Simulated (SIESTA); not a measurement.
## NbRh in SIESTA: convergence with ElectronicTemperature

NbRh:

```
Rh Nb
1.0
     2.84200    0.00000    0.00000
     0.00000    2.84200    0.00000
     0.00000    0.00000    3.80900
Rh Nb
1 1
Cartesian
  1.4152 1.4039 1.9048
  -0.0032 0.0407 -0.0658
```

The cell isn't the ideal one: atoms moved at random, drawn with an rms of 0.05 Å.

| Item | Value |
| --- | --- |
| Program | SIESTA 5.4.2 |
| Task | single point |
| Functional | PBEsol |
| Potentials or basis | PseudoDojo 0.4 standard (PBEsol files) |
| Basis | DZP (energy shift 0.003 Ry; two zetas on semicore shells) |
| Grid cutoff | 800 Ry |
| Energy shift | 0.003 Ry |
| k mesh | 7 × 7 × 5 |
| Occupations | fermi-dirac, width 0.5 eV |
| Spin | no spin polarisation |

These are the settings of the first run; the series varies ElectronicTemperature, with any setting tied to it.

Hardware: 1 thread of Intel(R) Xeon(R) 6975P-C (Granite Rapids) (shared host).

**Question.** The values tried are 0.5, 0.3, 0.2, 0.1, 0.05, 0.025, 0.01, loosest first. From which on does the pressure stay within 0.1 GPa of the tightest run that finished?

**Answer.** From 0.025 on.

| ElectronicTemperature | energy less the tightest run, at zero smearing (meV/atom) | pressure (GPa) | largest force (eV/Å) | SCF cycles | CPU time (s) | peak memory (GiB) |
| --- | --- | --- | --- | --- | --- | --- |
| 0.5 | -6.14 | 8.08 | 0.743 | 11 | 73 | 0.4 |
| 0.3 | -7.86 | 4.86 | 0.754 | 11 | 73 | 0.4 |
| 0.2 | -3.59 | 3.99 | 0.780 | 11 | 73 | 0.41 |
| 0.1 | -0.41 | 3.46 | 0.820 | 11 | 73 | 0.4 |
| 0.05 | 0.45 | 3.23 | 0.833 | 11 | 73 | 0.41 |
| 0.025 | 0.15 | 3.06 | 0.836 | 11 | 73 | 0.4 |
| 0.01 | 0.00 | 2.97 | 0.840 | 10 | 69 | 0.41 |

Against the tightest run, the energy stays within 1 meV/atom from 0.1 on; the largest force stays within 0.005 eV/Å from 0.025 on. The tightest run that finished is the yardstick and may itself not be fully converged.

Caveat, for the tightest run too: the basis of atomic orbitals isn't converged, which shifts pressures, moduli and gaps.
